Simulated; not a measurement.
# GaNCl+ (singlet): one geometry, many settings

What do other methods and options give for GaNCl+ (singlet) at this geometry, and how long do they take?

Program: an electronic-structure code, Gaussian basis. Level of theory: the settings change from run to run. These are calculated values, not measurements.

34 further runs of the same task are left out: 10 for a known fault of the program, 14 that didn't finish, 10 set aside as unsound or not needed. Runs told in other sessions of the task aren't counted.

### 1 What is computed

The geometry is a PBE0/def2-TZVP stationary point (not a proven minimum) of the parent state, kept for this charge and spin. No spin-orbit coupling is included. The filled d shell of Ga may be among the frozen orbitals whatever the setting's name suggests.

3 atoms, charge 1, spin multiplicity 1.

Atoms are counted from 1 here; the program's logs count them from 0.

Bond lengths: Cl1–Ga2 2.102 Å, Ga2–N3 1.759 Å. Angles: Cl1–Ga2–N3 180.0°.

### 2 BCCD on RHF/cc-pVDZ

Contents of in.yaml:

```yaml
crystal:
  periodic: [false, false, false]
  atoms:
    - {symbol: Cl, position_ang: [0.000000, 0.000000, 1.987400]}
    - {symbol: Ga, position_ang: [0.000000, 0.000000, -0.114300]}
    - {symbol: N, position_ang: [0.000000, 0.000000, -1.873100]}
basis:
  gaussian: {orbitals: cc-pVDZ, point_charges: [{charge: -0.50, position_ang: [3.974, -0.285, 0.691]}]}
total_charge: 1
magnetization: {spin_polarized: false}
correlation: {method: bccd, electrons: valence, diis_vectors: 4}
scf: {lower_state_search: full}
```

Run with:

```console
dft run in.yaml --threads 1 --pin off --events-out ev --progress --plain --max-ram 2393MiB
```

What it wrote, cut to the lines that bear on the results:

```text
Functional definition: HF
  name "HF"
  cite "Fock, Z. Phys. 61, 126 (1930) doi:10.1007/BF01340294"
  parent pbe
[...]
656 factors; integrals over basis functions are off by at most 3.6e-4 eV
[...]
mean field -66309.38727594 eV, -2436.8250362738 hartree, gradient 1.0e-6 eV, S^2 0.000000; 5 other end points of the search recorded, 0 dependent functions left out; unrestricted orbitals would lower it
[...]
determinant -66309.38727594 eV, -2436.8250362738 hartree, with singles and doubles -66318.71428298 eV, -2437.1677974604 hartree
determinant -66309.33361456 eV, -2436.8230642546 hartree, with singles and doubles -66318.66087881 eV, -2437.1658348933 hartree
determinant -66309.38727594 eV, -2436.8250362738 hartree, with singles and doubles -66318.75686936 eV, -2437.1693624809 hartree
determinant -66309.33361456 eV, -2436.8230642546 hartree, with singles and doubles -66318.70781797 eV, -2437.1675598756 hartree
unrestricted determinant -66311.24133649 eV, -2436.8931717424 hartree, S^2 1.0072
15 core orbitals not correlated: weight in the atoms' cores, before any rotation towards them, 1.000 or more for the frozen orbitals, at most 0.000 for the correlated occupied ones
reference -66309.38727594 eV, -2436.8250362738 hartree; 12, 12 occupied and 32, 32 virtual orbitals, 656 factors
second order -8.24688169 eV of doubles, -0.00000000 eV of singles
cycle   1  -9.34292789 eV  change    2.7e-2 eV  update   1.1e-2
[...]
cycle  13  -9.34246706 eV  change    9.6e-6 eV  update   1.6e-5
Total energy: -66318.72974300 eV, -2437.1683656057 hartree
```

Wall time 7.5 s (1 thread of Arm Neoverse V1, shared host).

From the report: correlation -9.3425 eV; largest double amplitude 0.12.

### 3 MP2 on UHF/6-31G

Contents of in.yaml:

```yaml
crystal:
  periodic: [false, false, false]
  atoms:
    - {symbol: Cl, position_ang: [0.000000, 0.000000, 1.987400]}
    - {symbol: Ga, position_ang: [0.000000, 0.000000, -0.114300]}
    - {symbol: N, position_ang: [0.000000, 0.000000, -1.873100]}
basis:
  gaussian: {orbitals: 6-31G}
total_charge: 1
magnetization: {spin_polarized: true, initial_magnetization: 0}
correlation: {method: mp2, electrons: all}
```

The command is unchanged.

What it wrote, cut to the lines that bear on the results:

```text
Functional definition: HF
  name "HF"
  cite "Fock, Z. Phys. 61, 126 (1930) doi:10.1007/BF01340294"
  parent pbe
[...]
528 factors; integrals over basis functions are off by at most 3.6e-4 eV
[...]
mean field -66299.16504967 eV, -2436.4493763874 hartree, gradient 3.0e-6 eV, S^2 1.000168; 15 other end points of the search recorded, 0 dependent functions left out
reference -66299.16504967 eV, -2436.4493763874 hartree; 27, 27 occupied and 24, 24 virtual orbitals, 528 factors
second order -9.66353724 eV of doubles, -0.00000000 eV of singles
Total energy: -66308.82858692 eV, -2436.8045048308 hartree
```

Wall time 6 s (1 thread of Arm Neoverse V1, shared host).

From the report: ⟨S²⟩ of the determinant 1.000 (pure singlet: 0.00). The determinant of MP2 (⟨S²⟩ 1.00) is far from a pure spin state, so its energy mixes those of several spin states; that is harmless only where they are near-degenerate.

### 4 CCSD on RHF/6-31G*

Changes to in.yaml since step 3:

```diff
@@ -7,5 +7,5 @@
 basis:
-  gaussian: {orbitals: 6-31G}
+  gaussian: {orbitals: "6-31G*"}
 total_charge: 1
-magnetization: {spin_polarized: true, initial_magnetization: 0}
-correlation: {method: mp2, electrons: all}
+magnetization: {spin_polarized: false}
+correlation: {method: ccsd, electrons: outside_noble_gas, diis_vectors: 1}
```

Launched as before.

What it wrote, cut to the lines that bear on the results:

```text
Functional definition: HF
  name "HF"
  cite "Fock, Z. Phys. 61, 126 (1930) doi:10.1007/BF01340294"
  parent pbe
[...]
610 factors; integrals over basis functions are off by at most 9.9e-4 eV
[...]
mean field -66299.93322845 eV, -2436.4776064366 hartree, gradient 1.8e-6 eV, S^2 0.000000; 2 other end points of the search recorded, 0 dependent functions left out; unrestricted orbitals would lower it
[...]
unrestricted determinant -66301.81293287 eV, -2436.5466843000 hartree, S^2 1.0073
20 core orbitals not correlated: weight in the atoms' cores, before any rotation towards them, 0.955 or more for the frozen orbitals, at most 0.032 for the correlated occupied ones
reference -66299.93322845 eV, -2436.4776064366 hartree; 7, 7 occupied and 42, 42 virtual orbitals, 610 factors
second order -7.71848430 eV of doubles, -0.00000000 eV of singles
cycle   1  -8.36521250 eV  change   -6.5e-1 eV  update   9.0e-2
[...]
cycle 102  -8.84384433 eV  change   -1.2e-6 eV  update   2.9e-6
Total energy: -66308.77707278 eV, -2436.8026117213 hartree
```

Wall time 4.3 s (1 thread of Arm Neoverse V1, shared host).

From the report: correlation -8.8438 eV; T1 0.021; largest double amplitude 0.12.

### 5 CISD/cc-pVDZ

Contents of in.yaml:

```yaml
crystal:
  periodic: [false, false, false]
  atoms:
    - {symbol: Cl, position_ang: [0.000000, 0.000000, 1.987400]}
    - {symbol: Ga, position_ang: [0.000000, 0.000000, -0.114300]}
    - {symbol: N, position_ang: [0.000000, 0.000000, -1.873100]}
basis:
  gaussian: {orbitals: cc-pVDZ, point_charges: [{charge: -0.50, position_ang: [4.469, -0.418, -0.594]}]}
total_charge: 1
correlation: {active_space: {ras: {orbitals: [7, 0, 32], electrons: 14, max_holes: 2, max_particles: 2}, fixed_orbitals: true}}
scf: {lower_state_search: light}
```

The command is unchanged.

What it wrote:

```text
Functional definition: HF
  name "HF"
  cite "Fock, Z. Phys. 61, 126 (1930) doi:10.1007/BF01340294"
  parent pbe
  exchange = exact_x
  correlation = 0
656 factors; integrals over basis functions are off by at most 3.6e-4 eV
mean field evaluation 1: about -66307.1315 eV, gradient 2.4e1 eV
mean field evaluation 2: about -66307.2404 eV, gradient 2.5e1 eV
mean field evaluation 4: about -66309.1897 eV, gradient 1.5e0 eV
mean field evaluation 8: about -66309.2157 eV, gradient 1.9e-1 eV
mean field evaluation 16: about -66309.2164 eV, gradient 1.4e-6 eV
mean field evaluation 32: about -66309.2082 eV, gradient 3.7e-1 eV
mean field evaluation 64: about -66309.1484 eV, gradient 7.2e-4 eV
mean field -66309.21638134 eV, -2436.8187560131 hartree, gradient 5.5e-6 eV, S^2 0.000000; 6 other end points of the search recorded, 0 dependent functions left out
reference -66309.21638134 eV, -2436.8187560131 hartree; 27, 27 occupied and 32, 32 virtual orbitals, 656 factors
state -66317.06938507 eV, -2437.1073485770 hartree
Total energy: -66317.06938507 eV, -2437.1073485770 hartree
```

It took 3.2 s on 1 thread of Arm Neoverse V1, shared host.

From the report: 71,457 determinants.

### 6 CCSD on RHF/cc-pVDZ

Contents of in.yaml:

```yaml
crystal:
  periodic: [false, false, false]
  atoms:
    - {symbol: Cl, position_ang: [0.000000, 0.000000, 1.987400]}
    - {symbol: Ga, position_ang: [0.000000, 0.000000, -0.114300]}
    - {symbol: N, position_ang: [0.000000, 0.000000, -1.873100]}
basis:
  gaussian: {orbitals: cc-pVDZ}
total_charge: 1
magnetization: {spin_polarized: false}
hamiltonian: {pseudopotentials: {relativity: none}}
correlation: {method: ccsd, electrons: valence}
```

Launched as before.

What it wrote, cut to the lines that bear on the results:

```text
Functional definition: HF
  name "HF"
  cite "Fock, Z. Phys. 61, 126 (1930) doi:10.1007/BF01340294"
  parent pbe
[...]
656 factors; integrals over basis functions are off by at most 3.6e-4 eV
[...]
mean field -66307.54586337 eV, -2436.7573656102 hartree, gradient 3.0e-6 eV, S^2 0.000000; 2 other end points of the search recorded, 0 dependent functions left out; unrestricted orbitals would lower it
[...]
unrestricted determinant -66309.42303539 eV, -2436.8263504093 hartree, S^2 1.0072
15 core orbitals not correlated: weight in the atoms' cores, before any rotation towards them, 1.000 or more for the frozen orbitals, at most 0.000 for the correlated occupied ones
reference -66307.54586337 eV, -2436.7573656102 hartree; 12, 12 occupied and 32, 32 virtual orbitals, 656 factors
second order -8.26869947 eV of doubles, -0.00000000 eV of singles
cycle   1  -8.88702325 eV  change   -6.2e-1 eV  update   9.4e-2
[...]
cycle  19  -9.39425242 eV  change   -8.5e-6 eV  update   7.0e-6
Total energy: -66316.94011579 eV, -2437.1025980189 hartree
```

Wall time 2.9 s (1 thread of Arm Neoverse V1, shared host).

From the report: correlation -9.3943 eV; T1 0.017; largest double amplitude 0.11.

### 7 BCCD(T) on UHF/6-31G

Contents of in.yaml:

```yaml
crystal:
  periodic: [false, false, false]
  atoms:
    - {symbol: Cl, position_ang: [0.000000, 0.000000, 1.987400]}
    - {symbol: Ga, position_ang: [0.000000, 0.000000, -0.114300]}
    - {symbol: N, position_ang: [0.000000, 0.000000, -1.873100]}
basis:
  gaussian: {orbitals: 6-31G, fitting: {mean_field: def2-universal-jkfit}}
total_charge: 1
magnetization: {spin_polarized: true, initial_magnetization: 0}
correlation: {method: bccd_t, electrons: valence, diis_vectors: 2}
accuracy: high
```

Launched as before.

What it wrote, cut to the lines that bear on the results:

```text
Functional definition: HF
  name "HF"
  cite "Fock, Z. Phys. 61, 126 (1930) doi:10.1007/BF01340294"
  parent pbe
[...]
471 factors; integrals over basis functions are off by at most 1.1e-3 eV
[...]
mean field -66299.16003921 eV, -2436.4491922562 hartree, gradient 6.4e-9 eV, S^2 1.000168; 16 other end points of the search recorded, 0 dependent functions left out
determinant -66299.16003921 eV, -2436.4491922562 hartree, with singles and doubles -66307.60546462 eV, -2436.7595559157 hartree
determinant -66297.45375836 eV, -2436.3864875914 hartree, with singles and doubles -66306.03138413 eV, -2436.7017095247 hartree
determinant -66296.03565174 eV, -2436.3343731344 hartree, with singles and doubles -66304.29794885 eV, -2436.6380069531 hartree
determinant -66295.92060538 eV, -2436.3301452588 hartree, with singles and doubles -66304.32584472 eV, -2436.6390321073 hartree
determinant -66294.41823392 eV, -2436.2749341260 hartree, with singles and doubles -66302.46752289 eV, -2436.5707400396 hartree
15 core orbitals not correlated: weight in the atoms' cores, before any rotation towards them, 1.000 or more for the frozen orbitals, at most 0.000 for the correlated occupied ones
reference -66299.16003921 eV, -2436.4491922562 hartree; 12, 12 occupied and 24, 24 virtual orbitals, 471 factors
second order -8.16739399 eV of doubles, -0.00000000 eV of singles
cycle   1  -8.41378524 eV  change    3.2e-2 eV  update   2.5e-2
[...]
cycle  63  -8.68894911 eV  change    1.5e-9 eV  update  2.5e-10
perturbative correction -0.48607030 eV, -0.0178627541 hartree
WARN: the results are in doubt because among natural orbitals full CI differs from the method by +1.711 eV
Total energy: -66308.33505862 eV, -2436.7863680005 hartree
In doubt: among natural orbitals full CI differs from the method by +1.711 eV
```

Wall time 25 s (1 thread of Arm Neoverse V1, shared host).

From the report: ⟨S²⟩ of the determinant 1.000 (pure singlet: 0.00); correlation -9.1750 eV; largest double amplitude 0.31. The determinant of BCCD(T) (⟨S²⟩ 1.00) is far from a pure spin state, so its energy mixes those of several spin states; that is harmless only where they are near-degenerate. The program marks this result as in doubt; its last lines say why.

### 8 HF/6-31G

Changes to in.yaml since step 7:

```diff
@@ -10,3 +10,3 @@
 magnetization: {spin_polarized: true, initial_magnetization: 0}
-correlation: {method: bccd_t, electrons: valence, diis_vectors: 2}
-accuracy: high
+hamiltonian: {xc: hf}
+output: {forces: true, orbitals: {seedname: orbitals}}
```

The command is unchanged.

What it wrote, cut to the lines that bear on the results:

```text
Functional definition: HF
  name "HF"
  cite "Fock, Z. Phys. 61, 126 (1930) doi:10.1007/BF01340294"
  parent pbe
[...]
471 factors; integrals over basis functions are off by at most 1.1e-3 eV
[...]
mean field -66299.16003942 eV, -2436.4491922639 hartree, gradient 2.5e-5 eV, S^2 1.000168; 4 other end points of the search recorded, 0 dependent functions left out
[...]
reference -66299.16003942 eV, -2436.4491922639 hartree; 27, 27 occupied and 24, 24 virtual orbitals, 471 factors
Total energy: -66299.16003942 eV, -2436.4491922639 hartree
Atom 0 at     0.000000     0.000000     1.987400 Å, force    -0.000000     0.000000    -0.032086 eV/Å
Atom 1 at     0.000000     0.000000    -0.114300 Å, force     0.000000    -0.000000     4.223149 eV/Å
Atom 2 at     0.000000     0.000000    -1.873100 Å, force    -0.000000    -0.000000    -4.191062 eV/Å
Dipole moment:     0.000000     0.000000    -0.394653 e Å
```

Run time: 3.1 s. Hardware: 1 thread of Arm Neoverse V1, shared host.

From the report: ⟨S²⟩ of the determinant 1.000 (pure singlet: 0.00). The determinant of HF (⟨S²⟩ 1.00) is far from a pure spin state, so its energy mixes those of several spin states; that is harmless only where they are near-degenerate.

### 9 NEVPT4(SD)(2,3)/STO-3G

Contents of in.yaml:

```yaml
crystal:
  periodic: [false, false, false]
  atoms:
    - {symbol: Cl, position_ang: [0.000000, 0.000000, 1.987400]}
    - {symbol: Ga, position_ang: [0.000000, 0.000000, -0.114300]}
    - {symbol: N, position_ang: [0.000000, 0.000000, -1.873100]}
basis:
  gaussian: {orbitals: STO-3G}
total_charge: 1
hamiltonian: {pseudopotentials: {relativity: scalar}}
correlation: {method: fic_nevpt4_sd, electrons: outside_noble_gas, active_space: {window: {electrons: 2, orbitals: 3}, states: [{multiplicity: 1, weights: [1, 0.5]}, {multiplicity: 3, weights: [1]}]}}
```

The command is unchanged.

What it wrote, cut to the lines that bear on the results:

```text
Functional definition: HF
  name "HF"
  cite "Fock, Z. Phys. 61, 126 (1930) doi:10.1007/BF01340294"
  parent pbe
[...]
465 factors; integrals over basis functions are off by at most 5.2e-8 eV
[...]
mean field -65979.63628922 eV, -2424.7069110251 hartree, gradient 2.4e-6 eV, S^2 0.000000; 1 other end points of the search recorded, 0 dependent functions left out; unrestricted orbitals would lower it
reference -65979.63628922 eV, -2424.7069110251 hartree; 27, 27 occupied and 5, 5 virtual orbitals, 465 factors
state -65980.54198586 eV, -2424.7401947627 hartree
state -65980.48669701 eV, -2424.7381629349 hartree
state -65980.54198586 eV, -2424.7401947627 hartree; corrected -65982.22626316 eV, -2424.8020908118 hartree
state -65980.48669701 eV, -2424.7381629349 hartree; corrected -65982.19717336 eV, -2424.8010217814 hartree
state -65982.33880370 eV, -2424.8062266003 hartree
state -65982.33880370 eV, -2424.8062266003 hartree; corrected -65983.98608903 eV, -2424.8667632199 hartree
Total energy: -65982.92437555 eV, -2424.8277459689 hartree
Relativity: scalar
```

It took 1.5 s on 1 thread of Arm Neoverse V1, shared host.

From the report: 5 determinants; active occupations (of the averaged states) 1.04, 0.96, 0.00.

### 10 BCCD/def2-SVP

Contents of in.yaml:

```yaml
crystal:
  periodic: [false, false, false]
  atoms:
    - {symbol: Cl, position_ang: [0.000000, 0.000000, 1.987400]}
    - {symbol: Ga, position_ang: [0.000000, 0.000000, -0.114300]}
    - {symbol: N, position_ang: [0.000000, 0.000000, -1.873100]}
basis:
  gaussian: {orbitals: def2-SVP}
total_charge: 1
magnetization: {spin_polarized: false}
hamiltonian: {xc: {name: PBE0}}
correlation: {method: bccd, electrons: outside_noble_gas}
```

The command is unchanged.

What it wrote, cut to the lines that bear on the results:

```text
Functional definition: PBE0
  name "PBE0"
  cite "Adamo & Barone, J. Chem. Phys. 110, 6158 (1999) doi:10.1063/1.478522"
  cite "Perdew, Burke & Ernzerhof, Phys. Rev. Lett. 77, 3865 (1996) doi:10.1103/PhysRevLett.77.3865"
  parent pbe
[...]
617 factors; integrals over basis functions are off by at most 1.1e-3 eV
[...]
mean field -66352.93530783 eV, -2438.4253969278 hartree, gradient 2.4e-6 eV, S^2 0.000000; 0 other end points of the search recorded, 0 dependent functions left out; unrestricted orbitals would lower it
[...]
unrestricted determinant -66298.09375666 eV, -2436.4100070953 hartree, S^2 1.0059
20 core orbitals not correlated: weight in the atoms' cores, before any rotation towards them, 0.956 or more for the frozen orbitals, at most 0.029 for the correlated occupied ones
reference -66295.42957917 eV, -2436.3121003784 hartree; 7, 7 occupied and 37, 37 virtual orbitals, 617 factors
second order -8.40684466 eV of doubles, -0.41532699 eV of singles
cycle   1  -8.89282872 eV  change   -8.4e-2 eV  update   1.3e-1
[...]
cycle  21  -9.42245175 eV  change   -7.1e-6 eV  update   3.5e-6
WARN: the results are in doubt because among natural orbitals full CI differs from the method by -0.088 eV
Total energy: -66304.85203092 eV, -2436.6583690934 hartree
In doubt: among natural orbitals full CI differs from the method by -0.088 eV
```

It took 3.6 s on 1 thread of Arm Neoverse V1, shared host.

From the report: correlation -9.4225 eV; largest double amplitude 0.11. Mind the lines of doubt at the end of the log.

### 11 All runs side by side

 † marks a result that the program doubts.

| level | correlated | functions | energy (eV) | time |
| --- | --- | --- | --- | --- |
| BCCD on RHF/cc-pVDZ (beside a point charge) | valence | 59 | -66318.7297 | 7.5 s |
| MP2 on UHF/6-31G | all | 51 | -66308.8286 | 6 s |
| CCSD on RHF/6-31G* | outside noble gas | 69 | -66308.7771 | 4.3 s |
| CISD/cc-pVDZ (beside a point charge) | outside noble gas | 59 | -66317.0694 | 3.2 s |
| CCSD on RHF/cc-pVDZ | valence | 59 | -66316.9401 | 2.9 s |
| BCCD(T) on UHF/6-31G † | valence | 51 | -66308.3351 | 25 s |
| HF/6-31G |  | 51 | -66299.1600 | 3.1 s |
| NEVPT4(SD)(2,3)/STO-3G (mean of several states, relativity set) | outside noble gas | 32 | -65982.9244 | 1.5 s |
| BCCD/def2-SVP (on PBE0 orbitals) † | outside noble gas | 64 | -66304.8520 | 3.6 s |

### 12 Outcome

| quantity | value |
| --- | --- |
| runs | 9 |
| quickest | NEVPT4(SD)(2,3)/STO-3G (mean of several states, relativity set), 1.5 s |
| slowest | BCCD(T) on UHF/6-31G †, 25 s |

**Reading.** Total energies in different bases, with other cores or another treatment of relativity can't be set against each other. «valence» and «outside noble gas» are the program's key words; the logs give how many orbitals each freezes, and for Ga to Kr the 3d shell needn't follow the word's plain sense. BCCD(T) on UHF/6-31G † took 17 times as long as NEVPT4(SD)(2,3)/STO-3G (mean of several states, relativity set); the jobs differ in more than the method.
